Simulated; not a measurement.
**C4H12S4Ti: single points with varied inputs**

Aim: run C4H12S4Ti under a spread of inputs, and see what each costs and gives.

Program: an electronic-structure code, Gaussian basis. Level of theory: the settings change from run to run. These are calculated values, not measurements.

## Step 1: The geometry

An earlier PBE0-D4 in a triple-zeta def2 set relaxation fixed the geometry.

SMILES `C[S][Ti]([S]C)([S]C)[S]C`, 21 atoms, charge 0, spin multiplicity 1.

Atoms are counted from 1 here; the program's logs count them from 0.

Bond lengths: C1–S2 1.820 Å, C1–H10 1.088 Å, C1–H11 1.089 Å, C1–H12 1.090 Å, S2–Ti3 2.267 Å, Ti3–S4 2.267 Å, Ti3–S6 2.267 Å, Ti3–S8 2.267 Å, S4–C5 1.820 Å, C5–H13 1.089 Å, C5–H14 1.088 Å, C5–H15 1.090 Å, S6–C7 1.820 Å, C7–H16 1.089 Å, C7–H17 1.088 Å, C7–H18 1.090 Å, S8–C9 1.820 Å, C9–H19 1.089 Å and more. Angles: S2–C1–H10 110.1°, S2–C1–H11 110.8°, S2–C1–H12 107.4°, H10–C1–H11 109.4°, H10–C1–H12 109.8°, H11–C1–H12 109.3°, C1–S2–Ti3 105.7°, S2–Ti3–S4 111.2°, S2–Ti3–S6 111.2°, S2–Ti3–S8 106.0°, S4–Ti3–S6 106.0°, S4–Ti3–S8 111.2°, S6–Ti3–S8 111.3°, Ti3–S4–C5 105.8°, S4–C5–H13 110.8°, S4–C5–H14 110.1°, S4–C5–H15 107.4°, H13–C5–H14 109.4° and more.

Coordinates:

```
C    -1.6126   -1.6947    2.2951
S    -0.2192   -0.5278    2.1983
Ti   -0.0068   -0.0037    0.0029
S    -1.3084    1.7697   -0.5448
C    -1.4352    2.7756    0.9668
S    -0.6909   -1.7132   -1.3196
C     0.7779   -2.7550   -1.5843
S     2.1889    0.4591   -0.3194
C     2.2470    1.6783   -1.6695
H    -1.3321   -2.6485    1.8526
H    -2.4852   -1.2987    1.7787
H    -1.8503   -1.8322    3.3501
H    -0.4493    2.9735    1.3837
H    -2.0444    2.2612    1.7073
H    -1.9060    3.7196    0.6920
H     1.2495   -3.0062   -0.6359
H     1.4941   -2.2364   -2.2185
H     0.4448   -3.6700   -2.0743
H     1.6712    1.3337   -2.5266
H     1.8513    2.6328   -1.3279
H     3.2913    1.7938   -1.9601
```

## Step 2: B97/pcseg-2

Set apart from the defaults: atoms shaken by 0.03 Å, finite nuclei.

Contents of in.yaml:

```yaml
crystal:
  periodic: [false, false, false]
  atoms:
    - {symbol: C, position_ang: [-1.608013, -1.722666, 2.335662]}
    - {symbol: S, position_ang: [-0.228861, -0.487711, 2.209508]}
    - {symbol: Ti, position_ang: [-0.030866, 0.004010, 0.010381]}
    - {symbol: S, position_ang: [-1.335908, 1.759483, -0.501943]}
    - {symbol: C, position_ang: [-1.456547, 2.782849, 0.979763]}
    - {symbol: S, position_ang: [-0.663132, -1.755308, -1.287610]}
    - {symbol: C, position_ang: [0.777990, -2.737536, -1.634321]}
    - {symbol: S, position_ang: [2.163829, 0.441682, -0.273571]}
    - {symbol: C, position_ang: [2.316832, 1.640749, -1.708115]}
    - {symbol: H, position_ang: [-1.332862, -2.685770, 1.840090]}
    - {symbol: H, position_ang: [-2.487839, -1.238708, 1.771637]}
    - {symbol: H, position_ang: [-1.871763, -1.815728, 3.391547]}
    - {symbol: H, position_ang: [-0.493551, 3.000595, 1.351398]}
    - {symbol: H, position_ang: [-2.065257, 2.266230, 1.744755]}
    - {symbol: H, position_ang: [-1.916643, 3.695765, 0.667475]}
    - {symbol: H, position_ang: [1.297554, -2.995355, -0.653807]}
    - {symbol: H, position_ang: [1.454263, -2.212161, -2.155861]}
    - {symbol: H, position_ang: [0.473419, -3.696222, -2.039557]}
    - {symbol: H, position_ang: [1.628903, 1.342648, -2.526379]}
    - {symbol: H, position_ang: [1.878919, 2.611608, -1.348967]}
    - {symbol: H, position_ang: [3.332148, 1.770555, -1.909241]}
basis:
  gaussian: {orbitals: pcseg-2, nuclear_model: gaussian}
hamiltonian: {xc: {name: B97}}
```

Started as:

```console
$ dft run in.yaml --threads 4 --pin off --events-out ev --progress --plain --max-ram 46080MiB --backend cuda --devices 0, --max-vram 37GiB
```

Output:

```text
Functional definition: B97
  name "B97"
  cite "Becke, J. Chem. Phys. 107, 8554 (1997) doi:10.1063/1.475007"
  parameter cx = 0.1943
  parameter cx0 = 0.8094
  parameter cx1 = 0.5073
  parameter cx2 = 0.7481
  parameter css0 = 0.1737
  parameter css1 = 2.3487
  parameter css2 = -2.4868
  parameter cos0 = 0.9454
  parameter cos1 = 0.7471
  parameter cos2 = -4.5961
  exchange = spin_sum(e_x_unif_s*poly(b97_u_x, cx0, cx1, cx2)) + cx*exact_x
  correlation = spin_sum(e_c_pw_same_spin*poly(b97_u_same, css0, css1, css2))
      + integral(e_c_pw_opposite_spin*poly(b97_u_opposite, cos0, cos1, cos2))
2823 factors; their error is unknown
mean field evaluation 1: about -70781.7548 eV, gradient 8.6e1 eV
mean field evaluation 2: about -70769.1309 eV, gradient 1.1e2 eV
mean field evaluation 4: about -70797.8750 eV, gradient 1.9e1 eV
mean field evaluation 8: about -70798.7148 eV, gradient 4.1e-1 eV
mean field evaluation 16: about -70798.9177 eV, gradient 8.6e-4 eV
mean field -70798.91771116 eV, -2601.8122366553 hartree, gradient 4.1e-5 eV, S^2 0.000000; 0 other end points of the search recorded, 0 dependent functions left out
reference -70798.91775759 eV, -2601.8122383615 hartree; 61, 61 occupied and 419, 419 virtual orbitals, 2823 factors
Total energy: -70798.91775759 eV, -2601.8122383615 hartree
```

It took 3.7 s on 1 × H100 (card shared with other runs) with 4 threads of AMD EPYC 7R13, shared host; peak host memory 1.2 GiB.

## Step 3: PBE-QIDH/def2-mTZVPP

This run has charge -1, multiplicity 2.

Contents of in.yaml:

```yaml
crystal:
  periodic: [false, false, false]
  atoms:
    - {symbol: C, position_ang: [-1.612576, -1.694721, 2.295140]}
    - {symbol: S, position_ang: [-0.219188, -0.527760, 2.198348]}
    - {symbol: Ti, position_ang: [-0.006804, -0.003740, 0.002948]}
    - {symbol: S, position_ang: [-1.308398, 1.769714, -0.544821]}
    - {symbol: C, position_ang: [-1.435216, 2.775573, 0.966773]}
    - {symbol: S, position_ang: [-0.690875, -1.713168, -1.319642]}
    - {symbol: C, position_ang: [0.777884, -2.754977, -1.584265]}
    - {symbol: S, position_ang: [2.188919, 0.459085, -0.319377]}
    - {symbol: C, position_ang: [2.246973, 1.678307, -1.669477]}
    - {symbol: H, position_ang: [-1.332139, -2.648529, 1.852628]}
    - {symbol: H, position_ang: [-2.485240, -1.298740, 1.778727]}
    - {symbol: H, position_ang: [-1.850330, -1.832233, 3.350071]}
    - {symbol: H, position_ang: [-0.449325, 2.973480, 1.383651]}
    - {symbol: H, position_ang: [-2.044444, 2.261178, 1.707334]}
    - {symbol: H, position_ang: [-1.905954, 3.719591, 0.692011]}
    - {symbol: H, position_ang: [1.249488, -3.006201, -0.635867]}
    - {symbol: H, position_ang: [1.494145, -2.236389, -2.218502]}
    - {symbol: H, position_ang: [0.444782, -3.669976, -2.074311]}
    - {symbol: H, position_ang: [1.671151, 1.333688, -2.526581]}
    - {symbol: H, position_ang: [1.851287, 2.632756, -1.327882]}
    - {symbol: H, position_ang: [3.291258, 1.793763, -1.960104]}
basis:
  gaussian: {orbitals: def2-mTZVPP}
total_charge: -1
magnetization: {spin_polarized: true, initial_magnetization: 1}
hamiltonian: {xc: {name: PBE-QIDH}}
output: {forces: true}
```

Launched as before.

Output, cut to the lines that bear on the results:

```text
Functional definition: PBE-QIDH
  name "PBE-QIDH"
  cite "Brémond, Sancho-García, Pérez-Jiménez & Adamo, J. Chem. Phys. 141, 031101 (2014) doi:10.1063/1.4890314"
  cite "Perdew, Burke & Ernzerhof, Phys. Rev. Lett. 77, 3865 (1996) doi:10.1103/PhysRevLett.77.3865"
[...]
2595 factors; integrals over basis functions are off by at most 1.0e-3 eV
[...]
mean field -70750.64405234 eV, -2600.0382124146 hartree, gradient 8.7e-6 eV, S^2 0.756196; 6 other end points of the search recorded, 0 dependent functions left out
29 core orbitals not correlated: weight in the atoms' cores, before any rotation towards them, 1.000 or more for the frozen orbitals, at most 0.000 for the correlated occupied ones
reference -70750.64407017 eV, -2600.0382130697 hartree; 33, 32 occupied and 215, 216 virtual orbitals, 2595 factors
second order -47.35800361 eV of doubles, -0.00000000 eV of singles
[...]
Atom 11 at    -1.850330    -1.832233     3.350071 Å, force    -0.075061    -0.065355    -0.119272 eV/Å
Atom 12 at    -0.449325     2.973480     1.383651 Å, force    -0.120223    -0.004983     0.025643 eV/Å
Atom 13 at    -2.044444     2.261178     1.707334 Å, force     0.110679     0.056522    -0.065812 eV/Å
Atom 14 at    -1.905954     3.719591     0.692011 Å, force     0.049861    -0.037241     0.141848 eV/Å
Atom 15 at     1.249488    -3.006201    -0.635867 Å, force     0.019391     0.008181    -0.123844 eV/Å
Atom 16 at     1.494145    -2.236389    -2.218502 Å, force    -0.061065    -0.060323     0.113204 eV/Å
Atom 17 at     0.444782    -3.669976    -2.074311 Å, force     0.146052     0.032407     0.043172 eV/Å
Atom 18 at     1.671151     1.333688    -2.526581 Å, force     0.048503     0.101264     0.055264 eV/Å
Atom 19 at     1.851287     2.632756    -1.327882 Å, force     0.013601    -0.123516    -0.068581 eV/Å
Atom 20 at     3.291258     1.793763    -1.960104 Å, force    -0.121213     0.071933    -0.066078 eV/Å
Dipole moment:     0.001796     0.002334    -0.001854 e Å
```

Wall time 12 s (1 × H100 (card shared with other runs) with 4 threads of AMD EPYC 7R13, shared host); peak host memory 2.4 GiB.

Largest force 1.231 eV/Å, ⟨S²⟩ 0.756.

## Step 4: r2SCANh/cc-pVDZ

Set apart from the defaults: density fitting with def2-universal-jkfit, finite nuclei, high accuracy.

in.yaml, as its differences from that of step 3:

```diff
@@ -25,6 +25,5 @@
 basis:
-  gaussian: {orbitals: def2-mTZVPP}
-total_charge: -1
-magnetization: {spin_polarized: true, initial_magnetization: 1}
-hamiltonian: {xc: {name: PBE-QIDH}}
+  gaussian: {orbitals: cc-pVDZ, fitting: {mean_field: def2-universal-jkfit}, nuclear_model: gaussian}
+hamiltonian: {xc: {name: r2SCANh}}
+accuracy: high
 output: {forces: true}
```

Started as:

```console
$ dft run in.yaml --threads 4 --pin off --events-out ev --progress --plain --max-ram 46080MiB --backend cpu
```

Output, cut to the lines that bear on the results:

```text
Functional definition: r2SCANh
  name "r2SCANh"
  cite "Bursch, Neugebauer, Ehlert & Grimme, J. Chem. Phys. 156, 134105 (2022) doi:10.1063/5.0086040"
  cite "Furness, Kaplan, Ning, Perdew & Sun, J. Phys. Chem. Lett. 11, 8208 (2020) doi:10.1021/acs.jpclett.0c02405"
  cite "Furness, Kaplan, Ning, Perdew & Sun, J. Phys. Chem. Lett. 11, 9248 (2020) doi:10.1021/acs.jpclett.0c03077"
  parent r2scan
[...]
1292 factors; integrals over basis functions are off by at most 2.4e-1 eV
[...]
mean field -70798.84067508 eV, -2601.8094056314 hartree, gradient 2.9e-8 eV, S^2 0.000000; 0 other end points of the search recorded, 0 dependent functions left out
[...]
reference -70798.84067737 eV, -2601.8094057155 hartree; 61, 61 occupied and 170, 170 virtual orbitals, 1292 factors
Total energy: -70798.84067737 eV, -2601.8094057155 hartree
[...]
Atom 11 at    -1.850330    -1.832233     3.350071 Å, force    -0.056464    -0.033279     0.241955 eV/Å
Atom 12 at    -0.449325     2.973480     1.383651 Å, force     0.257697     0.053534     0.106371 eV/Å
Atom 13 at    -2.044444     2.261178     1.707334 Å, force    -0.165370    -0.125459     0.190099 eV/Å
Atom 14 at    -1.905954     3.719591     0.692011 Å, force    -0.108719     0.218623    -0.061226 eV/Å
Atom 15 at     1.249488    -3.006201    -0.635867 Å, force     0.120354    -0.067373     0.246405 eV/Å
Atom 16 at     1.494145    -2.236389    -2.218502 Å, force     0.182455     0.125628    -0.171165 eV/Å
Atom 17 at     0.444782    -3.669976    -2.074311 Å, force    -0.073731    -0.211039    -0.112546 eV/Å
Atom 18 at     1.671151     1.333688    -2.526581 Å, force    -0.147174    -0.091214    -0.223238 eV/Å
Atom 19 at     1.851287     2.632756    -1.327882 Å, force    -0.091577     0.250117     0.086993 eV/Å
Atom 20 at     3.291258     1.793763    -1.960104 Å, force     0.239162     0.028381    -0.068554 eV/Å
Dipole moment:     0.002025     0.002270    -0.002089 e Å
```

Wall time 29 s (4 threads of AMD EPYC 7R13, shared host); peak memory 1.1 GiB.

Largest force 0.284 eV/Å, dipole 0.02 D.

## Step 5: r2SCAN/def2-TZVPD

in.yaml, as its differences from that of step 4:

```diff
@@ -25,5 +25,3 @@
 basis:
-  gaussian: {orbitals: cc-pVDZ, fitting: {mean_field: def2-universal-jkfit}, nuclear_model: gaussian}
-hamiltonian: {xc: {name: r2SCANh}}
-accuracy: high
-output: {forces: true}
+  gaussian: {orbitals: def2-TZVPD}
+hamiltonian: {xc: {name: r2SCAN}}
```

Started as:

```console
$ dft run in.yaml --threads 4 --pin off --events-out ev --progress --plain --max-ram 46080MiB --backend cuda --devices 0, --max-vram 37GiB
```

Output:

```text
Functional definition: r2SCAN
  name "r2SCAN"
  cite "Furness, Kaplan, Ning, Perdew & Sun, J. Phys. Chem. Lett. 11, 8208 (2020) doi:10.1021/acs.jpclett.0c02405"
  cite "Furness, Kaplan, Ning, Perdew & Sun, J. Phys. Chem. Lett. 11, 9248 (2020) doi:10.1021/acs.jpclett.0c03077"
  parent r2scan
  parameter k0 = 0.174
  parameter k1 = 0.065
  parameter a1 = 4.9479
  exchange = r2scan_x(k0 = k0, k1 = k1, a1 = a1)
  correlation = r2scan_c
2906 factors; their error is unknown
mean field evaluation 1: about -70776.2942 eV, gradient 1.1e2 eV
mean field evaluation 2: about -70720.7131 eV, gradient 1.7e2 eV
mean field evaluation 4: about -70752.4205 eV, gradient 1.8e2 eV
mean field evaluation 8: about -70801.9983 eV, gradient 6.9e-1 eV
mean field -70801.99903202 eV, -2601.9254731080 hartree, gradient 1.6e-5 eV, S^2 0.000000; 0 other end points of the search recorded, 0 dependent functions left out
reference -70801.99906502 eV, -2601.9254743207 hartree; 61, 61 occupied and 427, 427 virtual orbitals, 2906 factors
Total energy: -70801.99906502 eV, -2601.9254743207 hartree
```

Run time: 3.1 s. Hardware: 1 × H100 (card shared with other runs) with 4 threads of AMD EPYC 7R13, shared host; peak host memory 1.1 GiB.

## Step 6: r2SCAN/6-31G

This run has D3(BJ) dispersion.

in.yaml, as its differences from that of step 5:

```diff
@@ -25,3 +25,3 @@
 basis:
-  gaussian: {orbitals: def2-TZVPD}
-hamiltonian: {xc: {name: r2SCAN}}
+  gaussian: {orbitals: 6-31G}
+hamiltonian: {xc: {name: r2SCAN}, dispersion: d3bj}
```

Started as:

```console
$ dft run in.yaml --threads 4 --pin off --events-out ev --progress --plain --max-ram 46080MiB --backend cpu
```

Output, cut to the lines that bear on the results:

```text
Warning: the engine holds no damping parameters fitted to this dispersion correction and functional, so the run takes those fitted to r2scan beside the three-body term, which d3bj leaves out (hamiltonian.dispersion, under Limitations)
Functional definition: r2SCAN
  name "r2SCAN"
  cite "Furness, Kaplan, Ning, Perdew & Sun, J. Phys. Chem. Lett. 11, 8208 (2020) doi:10.1021/acs.jpclett.0c02405"
  cite "Furness, Kaplan, Ning, Perdew & Sun, J. Phys. Chem. Lett. 11, 9248 (2020) doi:10.1021/acs.jpclett.0c03077"
  parent r2scan
[...]
1856 factors; integrals over basis functions are off by at most 1.9e-4 eV
[...]
mean field -70791.99683359 eV, -2601.5578990955 hartree, gradient 1.4e-5 eV, S^2 0.000000; 0 other end points of the search recorded, 0 dependent functions left out
reference -70791.99685492 eV, -2601.5578998795 hartree; 61, 61 occupied and 80, 80 virtual orbitals, 1856 factors
Total energy: -70792.25013702 eV, -2601.5672078249 hartree
```

It took 6 s on 4 threads of AMD EPYC 7R13, shared host; peak memory 0.35 GiB.

[end of part 1 of 2]
